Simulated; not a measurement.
# GeH₂+ (quartet): one geometry, many settings, part 2 of 2

Gaussian basis; the settings change from run to run. The steps go on from the part before.

## 7. CCSDT(Q)/STO-3G

in.yaml reads:

```yaml
crystal:
  periodic: [false, false, false]
  atoms:
    - {symbol: Ge, position_ang: [0.000000, -0.020660, 0.000000]}
    - {symbol: H, position_ang: [0.000000, 0.744460, -1.349862]}
    - {symbol: H, position_ang: [0.000000, 0.744460, 1.349862]}
basis:
  gaussian: {orbitals: STO-3G}
total_charge: 1
magnetization: {spin_polarized: true, initial_magnetization: 3}
hamiltonian: {xc: {name: PBE0}}
correlation: {method: ccsdt_q, electrons: valence}
output: {forces: true}
```

Command:

```bash
$ dft run in.yaml --threads 1 --pin off --events-out ev --progress --plain --max-ram 2393MiB
```

The program printed:

```text
Functional definition: PBE0
  name "PBE0"
  cite "Adamo & Barone, J. Chem. Phys. 110, 6158 (1999) doi:10.1063/1.478522"
  cite "Perdew, Burke & Ernzerhof, Phys. Rev. Lett. 77, 3865 (1996) doi:10.1103/PhysRevLett.77.3865"
  parent pbe
  parameter a = 0.25
  parameter kappa = 0.804
  parameter beta = 0.06672455060314922
  exchange = (1 - a)*pbe_x(kappa = kappa, mu = beta*pi^2/3) + a*exact_x
  correlation = pbe_c(beta = beta)
227 factors; integrals over basis functions are off by at most 3.6e-8 eV
mean field evaluation 1: about -55873.9746 eV, gradient 2.5e1 eV
mean field evaluation 2: about -55873.9715 eV, gradient 2.5e1 eV
mean field evaluation 4: about -55879.2786 eV, gradient 1.2e0 eV
mean field evaluation 8: about -55879.2908 eV, gradient 3.7e-2 eV
mean field evaluation 16: about -55877.5228 eV, gradient 1.0e1 eV
mean field evaluation 32: about -55878.9664 eV, gradient 2.0e0 eV
mean field -55879.29080994 eV, -2053.5260609215 hartree, gradient 7.7e-7 eV, S^2 3.751662; 6 other end points of the search recorded, 0 dependent functions left out
9 core orbitals not correlated: weight in the atoms' cores, before any rotation towards them, 0.999 or more for the frozen orbitals, at most 0.000 for the correlated occupied ones
reference -55848.98972733 eV, -2052.4125166746 hartree; 9, 6 occupied and 2, 5 virtual orbitals, 227 factors
second order -0.87474437 eV of doubles, -0.34598253 eV of singles
cycle   1  -1.33215460 eV  change   -3.8e-1 eV  update   7.6e-2
cycle   2  -1.55557580 eV  change   -2.2e-1 eV  update   5.2e-2
cycle   3  -1.93954503 eV  change   -3.8e-1 eV  update   3.8e-2
cycle   4  -1.96851952 eV  change   -2.9e-2 eV  update   1.6e-2
cycle   5  -1.98247492 eV  change   -1.4e-2 eV  update   9.6e-3
cycle   6  -2.00024758 eV  change   -1.8e-2 eV  update   4.6e-3
cycle   7  -1.97975963 eV  change    2.0e-2 eV  update   1.8e-3
cycle   8  -1.98599757 eV  change   -6.2e-3 eV  update   9.6e-4
cycle   9  -1.98837997 eV  change   -2.4e-3 eV  update   3.0e-4
cycle  10  -1.98654620 eV  change    1.8e-3 eV  update   1.8e-4
cycle  11  -1.98708432 eV  change   -5.4e-4 eV  update   7.8e-5
cycle  12  -1.98702567 eV  change    5.9e-5 eV  update   3.1e-5
cycle  13  -1.98701490 eV  change    1.1e-5 eV  update   1.0e-5
cycle  14  -1.98700753 eV  change    7.4e-6 eV  update   5.4e-6
cycle  15  -1.98700543 eV  change    2.1e-6 eV  update   2.2e-6
cycle  16  -1.98700817 eV  change   -2.7e-6 eV  update   9.2e-7
cycle  17  -1.98700872 eV  change   -5.6e-7 eV  update   3.2e-7
cycle  18  -1.98700874 eV  change   -2.0e-8 eV  update   1.7e-7
perturbative correction -0.00009479 eV, -0.0000034835 hartree
WARN: these amplitudes may be one of several solutions (largest doubles amplitude 0.13, level shift 5.80 eV)
the calculation of the forces begins
Total energy: -55850.97683087 eV, -2052.4855413825 hartree
Atom 0 at     0.000000    -0.020660     0.000000 Å, force    -0.000000    -2.891084     0.000000 eV/Å
Atom 1 at     0.000000     0.744460    -1.349862 Å, force    -0.000000     1.445542     0.075738 eV/Å
Atom 2 at     0.000000     0.744460     1.349862 Å, force     0.000000     1.445542    -0.075738 eV/Å
Dipole moment:    -0.000000     0.218970    -0.000000 e Å
```

Wall time 19 s (1 thread of Arm Neoverse V2, shared host); peak memory 0.3 GiB.

From the report: ⟨S²⟩ of the determinant 3.752 (pure quartet: 3.75); correlation -1.9871 eV; T1 0.065; largest double amplitude 0.13. The orbitals are Kohn-Sham ones, so correlation energy and T1 don't compare with those on Hartree-Fock orbitals. The report flags that the cluster equations may have other roots.

## 8. CCSD(T) on UHF/cc-pVDZ

in.yaml, as its differences from that of step 7:

```diff
@@ -7,7 +7,6 @@
 basis:
-  gaussian: {orbitals: STO-3G}
+  gaussian: {orbitals: cc-pVDZ, fitting: {mean_field: def2-universal-jkfit}}
 total_charge: 1
 magnetization: {spin_polarized: true, initial_magnetization: 3}
-hamiltonian: {xc: {name: PBE0}}
-correlation: {method: ccsdt_q, electrons: valence}
+correlation: {method: ccsd_t, electrons: all}
 output: {forces: true}
```

Launched as before.

The program printed:

```text
Functional definition: HF
  name "HF"
  cite "Fock, Z. Phys. 61, 126 (1930) doi:10.1007/BF01340294"
  parent pbe
  exchange = exact_x
  correlation = 0
302 factors; integrals over basis functions are off by at most 4.0e-1 eV
mean field evaluation 1: about -56490.2719 eV, gradient 6.8e0 eV
mean field evaluation 2: about -56490.7632 eV, gradient 2.6e0 eV
mean field evaluation 4: about -56490.8914 eV, gradient 3.6e-1 eV
mean field evaluation 8: about -56490.2716 eV, gradient 6.8e0 eV
mean field evaluation 16: about -56490.8932 eV, gradient 1.6e-1 eV
mean field -56490.89485898 eV, -2076.0020951638 hartree, gradient 2.0e-6 eV, S^2 3.783064; 2 other end points of the search recorded, 0 dependent functions left out
reference -56490.89485898 eV, -2076.0020951638 hartree; 18, 15 occupied and 19, 22 virtual orbitals, 302 factors
second order -2.02057182 eV of doubles, -0.00000000 eV of singles
cycle   1  -2.30837419 eV  change   -2.9e-1 eV  update   5.9e-2
cycle   2  -2.50138765 eV  change   -1.9e-1 eV  update   2.8e-2
cycle   3  -2.53007051 eV  change   -2.9e-2 eV  update   1.1e-2
cycle   4  -2.53630856 eV  change   -6.2e-3 eV  update   4.5e-3
cycle   5  -2.53823182 eV  change   -1.9e-3 eV  update   1.5e-3
cycle   6  -2.53776750 eV  change    4.6e-4 eV  update   4.3e-4
cycle   7  -2.53797204 eV  change   -2.0e-4 eV  update   1.3e-4
cycle   8  -2.53802458 eV  change   -5.3e-5 eV  update   4.3e-5
cycle   9  -2.53798441 eV  change    4.0e-5 eV  update   1.6e-5
cycle  10  -2.53799168 eV  change   -7.3e-6 eV  update   6.1e-6
cycle  11  -2.53799038 eV  change    1.3e-6 eV  update   1.8e-6
cycle  12  -2.53799094 eV  change   -5.6e-7 eV  update   5.6e-7
perturbative correction -0.07901622 eV, -0.0029037924 hartree
the calculation of the forces begins
Total energy: -56493.51186614 eV, -2076.0982684030 hartree
Atom 0 at     0.000000    -0.020660     0.000000 Å, force    -0.000000    -3.819159     0.000000 eV/Å
Atom 1 at     0.000000     0.744460    -1.349862 Å, force     0.000000     1.909580    -1.382086 eV/Å
Atom 2 at     0.000000     0.744460     1.349862 Å, force     0.000000     1.909579     1.382085 eV/Å
Dipole moment:     0.000000     0.305505    -0.000000 e Å
```

It took 8.5 s on 1 thread of Arm Neoverse V2, shared host.

From the report: ⟨S²⟩ of the determinant 3.783 (pure quartet: 3.75); correlation -2.6170 eV; T1 0.010; largest double amplitude 0.10.

## 9. CISD/cc-pVTZ

in.yaml reads:

```yaml
crystal:
  periodic: [false, false, false]
  atoms:
    - {symbol: Ge, position_ang: [0.000000, -0.020660, 0.000000]}
    - {symbol: H, position_ang: [0.000000, 0.744460, -1.349862]}
    - {symbol: H, position_ang: [0.000000, 0.744460, 1.349862]}
basis:
  gaussian: {orbitals: cc-pVTZ, fitting: {mean_field: def2-universal-jkfit}}
total_charge: 1
magnetization: {spin_polarized: false, initial_magnetization: 3}
correlation: {active_space: {ras: {orbitals: [6, 3, 53], electrons: 15, max_holes: 2, max_particles: 2}, fixed_orbitals: true}}
```

Same command.

The program printed:

```text
Functional definition: HF
  name "HF"
  cite "Fock, Z. Phys. 61, 126 (1930) doi:10.1007/BF01340294"
  parent pbe
  exchange = exact_x
  correlation = 0
302 factors; integrals over basis functions are off by at most 1.2e0 eV
mean field evaluation 1: about -56492.0359 eV, gradient 8.0e0 eV
mean field evaluation 2: about -56492.5691 eV, gradient 2.6e0 eV
mean field evaluation 4: about -56492.6026 eV, gradient 1.8e-1 eV
mean field evaluation 8: about -56492.3662 eV, gradient 2.4e0 eV
mean field evaluation 16: about -56492.5920 eV, gradient 2.2e-1 eV
mean field -56492.60301412 eV, -2076.0648687073 hartree, gradient 9.4e-7 eV, S^2 3.750000; 2 other end points of the search recorded, 0 dependent functions left out
reference -56492.60301412 eV, -2076.0648687073 hartree; 18, 15 occupied and 53, 56 virtual orbitals, 302 factors
state -56496.87264917 eV, -2076.2217749012 hartree
Total energy: -56496.87264917 eV, -2076.2217749012 hartree
```

It took 50 s on 1 thread of Arm Neoverse V2, shared host.

From the report: 332,356 determinants.

## 10. CISD/cc-pVDZ

in.yaml reads:

```yaml
crystal:
  periodic: [false, false, false]
  atoms:
    - {symbol: Ge, position_ang: [0.000000, -0.020660, 0.000000]}
    - {symbol: H, position_ang: [0.000000, 0.744460, -1.349862]}
    - {symbol: H, position_ang: [0.000000, 0.744460, 1.349862]}
basis:
  gaussian: {orbitals: cc-pVDZ}
total_charge: 1
magnetization: {spin_polarized: false, initial_magnetization: 3}
correlation: {active_space: {ras: {orbitals: [1, 3, 19], electrons: 5, max_holes: 2, max_particles: 2}, fixed_orbitals: true}}
```

Same command.

The program printed:

```text
Functional definition: HF
  name "HF"
  cite "Fock, Z. Phys. 61, 126 (1930) doi:10.1007/BF01340294"
  parent pbe
  exchange = exact_x
  correlation = 0
413 factors; integrals over basis functions are off by at most 1.2e-3 eV
mean field evaluation 1: about -56490.0900 eV, gradient 7.3e0 eV
mean field evaluation 2: about -56490.0943 eV, gradient 7.3e0 eV
mean field evaluation 4: about -56490.6235 eV, gradient 3.5e-1 eV
mean field evaluation 8: about -56490.6251 eV, gradient 9.0e-5 eV
mean field evaluation 16: about -56490.6219 eV, gradient 9.7e-2 eV
mean field -56490.62510427 eV, -2075.9921818611 hartree, gradient 8.0e-7 eV, S^2 3.750000; 2 other end points of the search recorded, 0 dependent functions left out
reference -56490.62510427 eV, -2075.9921818611 hartree; 18, 15 occupied and 19, 22 virtual orbitals, 413 factors
state -56492.73564098 eV, -2076.0697426546 hartree
Total energy: -56492.73564098 eV, -2076.0697426546 hartree
```

Wall time 0.81 s (1 thread of Arm Neoverse V2, shared host).

From the report: 1,530 determinants.

## 11. All runs side by side

 † marks a result that the program doubts.

| level | correlated | functions | energy (eV) | time |
| --- | --- | --- | --- | --- |
| CISD/6-31G* | outside noble gas | 39 | -56485.4276 | 1.2 s |
| CASSCF(3,5)/cc-pVDZ (excited root 2 of an average, beside a point charge) |  | 37 | -56488.8545 | 0.6 s |
| MRCISD+Q(3,4)/STO-3G † | outside noble gas | 20 | -55850.8273 | 0.3 s |
| BCCD on UHF/def2-SVP | valence | 42 | -56489.7067 | 2.7 s |
| BCCD on ROHF/def2-SVP | outside noble gas | 42 | -56486.4040 | 0.75 s |
| CCSDT(Q)/STO-3G (on PBE0 orbitals) † | valence | 20 | -55850.9768 | 19 s |
| CCSD(T) on UHF/cc-pVDZ | all | 37 | -56493.5119 | 8.5 s |
| CISD/cc-pVTZ | valence | 71 | -56496.8726 | 50 s |
| CISD/cc-pVDZ | outside noble gas | 37 | -56492.7356 | 0.81 s |

## 12. Results

What follows sums up all 2 parts.

| quantity | value |
| --- | --- |
| runs | 9 |
| quickest | MRCISD+Q(3,4)/STO-3G †, 0.3 s |
| slowest | CISD/cc-pVTZ, 50 s |

What this shows: Total energies in different bases, with other cores or another treatment of relativity can't be set against each other. CISD/cc-pVTZ took 165 times as long as MRCISD+Q(3,4)/STO-3G †; the jobs differ in more than the method.
